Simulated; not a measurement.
# Ga2IN3: from a guess to a relaxed structure, part 2 of 2

The task: take a trial cell of Ga2IN3 to zero force and stress.

DFT PBE, scalar-relativistic, plane waves, PAW. Earlier steps stand in the parts before.

## (4) Another rough relaxation

The end of the coarse run is made exact in the group found at a tolerance of 0.06 Å and reduced to its primitive cell.

input.yaml

```yaml
crystal:
  lattice:
    - [5.6370167812, 0.0, 0.0]
    - [-2.8185083906, 4.8817997341, 0.0]
    - [0.0, 0.0, 2.8330143604]
  atoms:
    - { symbol: Ga, position: [0.3333333333, 0.6666666667, 0.0] }
    - { symbol: Ga, position: [0.6666666667, 0.3333333333, 0.0] }
    - { symbol: I, position: [0.0, 0.0, 0.0] }
    - { symbol: "N", position: [0.5, 0.0, 0.5] }
    - { symbol: "N", position: [0.0, 0.5, 0.5] }
    - { symbol: "N", position: [0.5, 0.5, 0.5] }
basis:
  ecutwfc: 420
kpoints:
  mp_grid: { grid: [6, 6, 6] }
hamiltonian:
  xc: pbe
scf:
  occupations: { method: gaussian, width: 0.1 }
  lower_state_search: "off"
output:
  forces: true
  stress: true
  eigenvalues: true
relax:
  adjacent_minimum: "off"
  f_tol: 0.04
  max_steps: 70
  cell: { stress_tol: 0.4 }
```

Command:

```
$ dft run input.yaml --threads 1 --pin off --max-ram 2048MiB --backend cpu --events-out ev --progress --plain --runs-dir out
```

Output, cut to the lines that bear on the results:

```text
Warning: RAYON_NUM_THREADS=1 ignored (pool sized by the plan → 1); use --threads N
[...]
Pseudopotentials: kind: paw
Pseudopotential: Ga, paw, valence charge 13, recommended cutoff 420 eV (normal), Ga.paw
Pseudopotential: I, paw, valence charge 17, recommended cutoff 420 eV (normal), I.paw
Pseudopotential: N, paw, valence charge 5, recommended cutoff 420 eV (normal), N.paw
Functional definition: PBE
[...]
Crystal: 6 atoms, lattice volume = 77.961 Å³
Basis set: ecut = 420 eV, 1557 PW (Γ), exchange–correlation on 80×80×40 points (8 copies of the dense FFT grid, shifted against one another)
Bands: 35, of which v1, the nominal top of the filled ones, is band 29 counted from 1 (28 counted from 0)
Symmetry: 24 space group operations
Space group: P6/mmm (ITA 191), of the structure as read, at distance tolerance 4.3e-5 Å
k-points: 28 of 216
[...]
--- Stress (GPa, compression-positive) ---
       -0.081773       0.000000      -0.000000
       -0.000000      -0.081773      -0.000000
       -0.000000      -0.000000      -0.398510
  P = ⅓ Tr σ = -0.1874 GPa (-1.874 kbar)
--- Band table (eV; the first three rows and the last of 28) ---
[...]
--- Relaxed structure (1 steps of the walk, 1 accepted, 1 SCFs on fresh bases) ---
  F+E_penalty+E_count = -16223.63932653 eV   max|allowed force component| = 5.551e-17 eV/Å   (the final SCF, on the basis selected at the relaxed cell)
  cell:  # Å, volume = 77.9611 Å³
    - [5.637016781212479, 0.0, 0.0]
    - [-2.8185083906062394, 4.881799734089194, 0.0]
    - [0.0, 0.0, 2.8330143604]
  atoms:
    - { symbol: Ga, position: [0.33333333333333326, 0.6666666666666666, 0.0] }
    - { symbol: Ga, position: [0.6666666666666667, 0.33333333333333326, 0.0] }
    - { symbol: I, position: [0.0, 0.0, 0.0] }
    - { symbol: N, position: [0.49999999999999994, 0.0, 0.5] }
    - { symbol: N, position: [-2.7755575615628914e-17, 0.4999999999999999, 0.5] }
    - { symbol: N, position: [0.4999999999999999, 0.4999999999999999, 0.5] }
```

Wall time 22 s (1 thread of Arm Neoverse N1, shared host); peak memory 0.42 GiB.

The steps of the relaxation:

| step | energy from step 1 (eV/cell) | largest force component (eV/Å) | pressure (GPa) | volume (Å³) |
| --- | --- | --- | --- | --- |
| 1 | 0.0000 | 0.0000 | -0.19 | 77.96 |
| 2 | 0.0000 | 0.0000 | -0.19 | 77.96 |

Step 1 is the start. Step 2 repeats the geometry before it on a plane-wave basis chosen anew for that cell, so its energy need not be comparable with the rows above.

|  | before | after | change |
| --- | --- | --- | --- |
| a (Å) | 5.637 | 5.637 | 0.0 % |
| b (Å) | 5.637 | 5.637 | 0.0 % |
| c (Å) | 2.833 | 2.833 | 0.0 % |
| volume (Å³/atom) | 12.99 | 12.99 | 0.0 % |
| shortest distance (Å) | 2.157 | 2.157 | 0.0 % |
| space group (0.01 Å) | P6/mmm | P6/mmm | same |

The run keeps the 24 symmetry operations of the start, so it could not have lowered the symmetry.

## (5) Relaxation on the finer mesh

The end of the coarse run is made exact in the group found at a tolerance of 0.06 Å and reduced to its primitive cell.

input.yaml, as its differences from that of step 4:

```diff
@@ -15,3 +15,3 @@
 kpoints:
-  mp_grid: { grid: [6, 6, 6] }
+  mp_grid: { grid: [9, 9, 14] }
 hamiltonian:
@@ -20,3 +20,2 @@
   occupations: { method: gaussian, width: 0.1 }
-  lower_state_search: "off"
 output:
@@ -27,4 +26,4 @@
   adjacent_minimum: "off"
-  f_tol: 0.04
-  max_steps: 70
-  cell: { stress_tol: 0.4 }
+  f_tol: 0.01
+  max_steps: 80
+  cell: { stress_tol: 0.05 }
```

Command:

```
$ dft run input.yaml --threads 1 --pin off --max-ram 2048MiB --backend cpu --events-out ev --progress --plain --runs-dir out
```

Output, cut to the lines that bear on the results:

```text
Warning: RAYON_NUM_THREADS=1 ignored (pool sized by the plan → 1); use --threads N
[...]
[... 5 set-up lines as earlier in the session ...]
[...]
Crystal: 6 atoms, lattice volume = 77.961 Å³
Basis set: ecut = 420 eV, 1557 PW (Γ), exchange–correlation on 80×80×40 points (8 copies of the dense FFT grid, shifted against one another)
Bands: 35, of which v1, the nominal top of the filled ones, is band 29 counted from 1 (28 counted from 0)
[... 2 set-up lines as earlier in the session ...]
k-points: 96 of 1134
[...]
--- Band table (eV; the first three rows and the last of 96) ---
[...]
--- Relaxed structure (3 steps of the walk, 3 accepted, 1 SCFs on fresh bases) ---
  F+E_penalty+E_count = -16223.72191287 eV   max|allowed force component| = 1.943e-16 eV/Å   (the final SCF, on the basis selected at the relaxed cell)
  cell:  # Å, volume = 77.7891 Å³
    - [5.623976055765821, 0.0, 3.1766824618211046e-35]
    - [-2.8119880278829106, 4.87050613456861, 6.627182232419743e-34]
    - [1.011126749362223e-34, 3.938072602779184e-34, 2.8398876058064975]
  atoms:
    - { symbol: Ga, position: [0.33333333333333326, 0.6666666666666666, 1.2746559622861203e-35] }
    - { symbol: Ga, position: [0.6666666666666667, 0.33333333333333326, -1.2746559622861235e-35] }
    - { symbol: I, position: [1.1026998924902574e-34, 3.102674703353309e-35, -1.0295115178936058e-84] }
    - { symbol: N, position: [0.5, -5.69166154191302e-35, 0.49999999999999994] }
    - { symbol: N, position: [-2.7755575615628914e-17, 0.49999999999999994, 0.49999999999999994] }
    - { symbol: N, position: [0.5, 0.49999999999999994, 0.49999999999999994] }
```

Wall time 2.2 min (1 thread of Arm Neoverse N1, shared host); peak memory 0.53 GiB.

The steps of the relaxation:

| step | energy from step 1 (eV/cell) | largest force component (eV/Å) | pressure (GPa) | volume (Å³) |
| --- | --- | --- | --- | --- |
| 1 | 0.0000 | 0.0000 | -0.16 | 77.96 |
| 2 | -0.0011 | 0.0000 | 0.04 | 77.74 |
| 3 | -0.0011 | 0.0000 | -0.01 | 77.79 |
| 4 | -0.0007 | 0.0000 | -0.01 | 77.79 |

Step 1 is the start. Step 4 repeats the geometry before it on a plane-wave basis chosen anew for that cell, so its energy need not be comparable with the rows above.

|  | before | after | change |
| --- | --- | --- | --- |
| a (Å) | 5.637 | 5.624 | -0.2 % |
| b (Å) | 5.637 | 5.624 | -0.2 % |
| c (Å) | 2.833 | 2.840 | +0.2 % |
| volume (Å³/atom) | 12.99 | 12.96 | -0.2 % |
| shortest distance (Å) | 2.157 | 2.157 | 0.0 % |
| space group (0.01 Å) | P6/mmm | P6/mmm | same |

The run keeps the 24 symmetry operations of the start, so it could not have lowered the symmetry.

## (6) Changed: mp_grid.grid [4, 4, 7], scf.algorithm density_mixing

input.yaml

```yaml
crystal:
  lattice:
    - [5.6239760558, 0.0, 0.0]
    - [-2.8119880279, 4.8705061346, 0.0]
    - [0.0, 0.0, 2.8398876058]
  atoms:
    - { symbol: Ga, position: [0.3333333333, 0.6666666667, 0.0] }
    - { symbol: Ga, position: [0.6666666667, 0.3333333333, 0.0] }
    - { symbol: I, position: [0.0, 0.0, 0.0] }
    - { symbol: "N", position: [0.5, 0.0, 0.5] }
    - { symbol: "N", position: [0.0, 0.5, 0.5] }
    - { symbol: "N", position: [0.5, 0.5, 0.5] }
basis:
  ecutwfc: 420
kpoints:
  mp_grid: { grid: [4, 4, 7] }
hamiltonian:
  xc: pbe
scf:
  occupations: { method: gaussian, width: 0.1 }
  algorithm: density_mixing
output:
  forces: true
  eigenvalues: true
  stress: true
```

Command:

```
$ dft run input.yaml --threads 1 --pin off --max-ram 2048MiB --backend cpu --events-out ev --progress --plain --runs-dir out
```

Output, cut to the lines that bear on the results:

```text
Warning: RAYON_NUM_THREADS=1 ignored (pool sized by the plan → 1); use --threads N
[...]
[... 5 set-up lines as earlier in the session ...]
[...]
Crystal: 6 atoms, lattice volume = 77.789 Å³
Basis set: ecut = 420 eV, 1557 PW (Γ), exchange–correlation on 80×80×40 points (8 copies of the dense FFT grid, shifted against one another)
Bands: 35, of which v1, the nominal top of the filled ones, is band 29 counted from 1 (28 counted from 0)
[... 2 set-up lines as earlier in the session ...]
k-points: 16 of 112
[...]
SCF iter   7: F=-16223.742802 eV  HF=-16223.742802 eV  |F-HF|=3.26e-8  |Δ(HF+E_count)|=   2.54e-7  Δρ=1.25e-5  dr2=9.77e-8  ethr=1.72e-10  ⟨swp⟩=7.3  Hψ=2829  notcnv=0
[...]
SCF converged after 7 iterations
Free energy (F): -16223.742802 eV
[...]
E sigma→0 (E₀):  -16223.731747 eV
Entropy (-TS):   -0.022109 eV (-3.685 meV/atom)
Fermi energy:    10.902255 eV
[...]
--- Forces (eV/Å), atoms counted from 1 ---
  atom   1  Ga     0.00000000    -0.00000000     0.00000000
  atom   2  Ga     0.00000000     0.00000000     0.00000000
  atom   3  I     -0.00000000    -0.00000000     0.00000000
  atom   4  N      0.00000000     0.00000000     0.00000000
  atom   5  N     -0.00000000     0.00000000     0.00000000
  atom   6  N      0.00000000    -0.00000000     0.00000000
[...]
--- Stress (GPa, compression-positive) ---
        0.334221      -0.000000       0.000000
        0.000000       0.334221       0.000000
        0.000000       0.000000      -1.765019
  P = ⅓ Tr σ = -0.3655 GPa (-3.655 kbar)
--- Band table (eV; the first three rows and the last of 16) ---
[...]
```

Wall time 5.9 s (1 thread of Arm Neoverse N1, shared host); peak memory 0.39 GiB.

| run | ending | energy change | pressure (GPa) | gap (eV) | force (eV/Å) | cycles | time |
| --- | --- | --- | --- | --- | --- | --- | --- |
| step 5 | converged | 0 | 0.0 | 0.00 | 0.00 | - | 2.2 min |
| variant | converged | -3.5 meV/atom | -0.4 | 0.00 | 0.00 | 7 | 5.9 s |

Changing the k-point mesh and solver moves the energy by -3.5 meV/atom, and the pressure goes from 0.0 to -0.4 GPa. Sampling errors of the energy have no fixed sign. Of the settings changed, the mesh is the one that moves energies this far. The variant is not converged in its settings.

## (7) What came out

The summary covers parts 1 to 2. Changes of volume or cell count from the first structure of part 1.

| quantity | value |
| --- | --- |
| symmetry at the end (tolerance 0.05 Å) | space group P6/mmm (No. 191) |
| conventional cell | a = 5.624 Å, b = 5.624 Å, c = 2.840 Å, α = 90.00°, β = 90.00°, γ = 120.00° |
| volume | 12.96 Å³/atom |
| energy over the elements (uncorrected; H, N, O, F and Cl as molecules) | +1.21 eV/atom |
| gap on the mesh | none (metal) |

The space group P6/mmm (No. 191) is kept, and the volume per atom shrinks by 30.4 % from the first guess. With a positive formation energy it can't be a ground state. No finished test with a distortion of lower symmetry is shown, so the end may be a saddle point. Spin-orbit coupling is left out for I. Spin polarisation is off in the runs that give these values; a magnetic solution could lie lower.
